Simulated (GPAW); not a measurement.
# BrCl (SMILES ClBr) at PBE/dzp (scalar-relativistic datasets)

Aim: energy and one-electron properties of BrCl. Input form: an ASE script.

The results are computed with GPAW 26.7.0.

4 further runs of the same task are left out: 2 that didn't finish, 2 set aside as unsound or not needed.

**The experiment to reproduce.**

NIST CCCBDB quotes, for the gas: dipole moment 0.52 D.

The results are compared with them further down.

**1. The molecule**

BrCl: 2 atoms, total charge 0, spin state singlet. As SMILES, `ClBr`. The bond length is the measured one.

Bond lengths: Cl1–Br2 2.136 Å.

**2. The charge distribution at PBE/dzp (scalar-relativistic datasets)**

The input, mol.xyz:

```xyz
2

Cl     0.000000     0.000000     0.000000
Br     0.000000     0.000000     2.136065
```

The input, run.py:

```python
import numpy as np
from ase.io import read
from ase.units import Debye
from gpaw import GPAW

atoms = read("mol.xyz")
atoms.center(vacuum=4.5)

calc = GPAW(mode="lcao", basis="dzp", h=0.18, xc="PBE", maxiter=150, txt="-")
atoms.calc = calc

energy = atoms.get_potential_energy()
print(f"Energy: {energy:.5f} eV")
forces = atoms.get_forces()
print("Forces (eV/Ang)")
for symbol, f in zip(atoms.symbols, forces):
    print(f'{symbol:2} {f[0]:9.4f} {f[1]:9.4f} {f[2]:9.4f}')
dipole = atoms.get_dipole_moment() / Debye
print(f"Dipole: {np.linalg.norm(dipole):.3f} D")
homo, lumo = calc.get_homo_lumo()
print(f"HOMO = {homo:.3f} eV")
print(f"LUMO                    {lumo:.3f} eV")
print(f"Gap                     {lumo - homo:.3f} eV")
```

Started as:

```console
$ python run.py
```

What it wrote:

```text
[...]
Number of symmetries: 8
[...]
  Number of IBZ points: 1
[...]
basis functions: 26
Spin-components: 1 (collinear spins)
Bands:           8
[...]
  Valence electrons: 14.0
[...]
  Grid points: [52 52 60]
  Charge: 0.0  # |e|
[...]
    cutoffs:
[...]
occupation numbers:
  # Zero width
[...]
xc functional:
  name: PBE with 2 nearest neighbor stencil
[...]
|iter     |     time |      energy | eigst |  dens |
[...]
|iter:   1| 00:00:02 |   -2.838285 |      c|       |
[...]
|iter:   8| 00:00:04 |   -2.264550c|      c| -4.15c|
Converged in 8 steps
[...]
Energy contributions relative to reference atoms: (reference = -83457.197125)
Energy contributions:
  Kinetic:          16.226489
  Coulomb:         -13.017886
  Zero:              0.058405
  External:          0.000000
  Xc:               -5.531559
  Entropy:           0.000000
  Spinorbit:         0.000000
  ----------------------------
  Free energy:      -2.264550
  Extrapolated:     -2.264550
dipole moment: (0.000000, 0.000000, 0.124084)  # |e|*Ang
Fermi level: -5.184
Eigenvalues  # (at kpt = [0.000, 0.000, 0.000])
| band index |      eig [eV] | occ [0-2] |
|------------|---------------|-----------|
|          0 |       -22.319 |     2.000 |
|          1 |       -18.665 |     2.000 |
|          2 |       -10.966 |     2.000 |
|          3 |        -8.867 |     2.000 |
|          4 |        -8.867 |     2.000 |
|          5 |        -6.482 |     2.000 |
|          6 |        -6.482 |     2.000 |
|          7 |        -3.886 |     0.000 |
Gap: 2.596 eV
Transition (v -> c):
[...]
Forces (eV/Ang)
Cl    0.0000    0.0000   -0.8058
Br    0.0000    0.0000    0.8096
Dipole: 0.596 D
HOMO = -6.482 eV
LUMO                    -3.886 eV
Gap                     2.596 eV
```

Run time: 5 s. Hardware: 1 thread of Intel Xeon 6975P-C (Granite Rapids), shared host; peak memory 0.43 GiB.

**3. Summary of results**

At PBE/dzp (scalar-relativistic datasets):

| quantity | value |
| --- | --- |
| energy as printed (from the program's reference atoms) | -2.2646 eV |
| dipole moment | 0.60 D |
| HOMO energy | -6.48 eV |
| LUMO energy | -3.89 eV |
| HOMO–LUMO gap | 2.60 eV |
| largest force on an atom | 0.810 eV/Å |

**Reading.** The largest force is 0.81 eV/Å: the shape isn't a stationary point for this species at this level. The measured dipole moment is 0.52 D (NIST CCCBDB); the computed value is 0.08 D (15 %) too high.
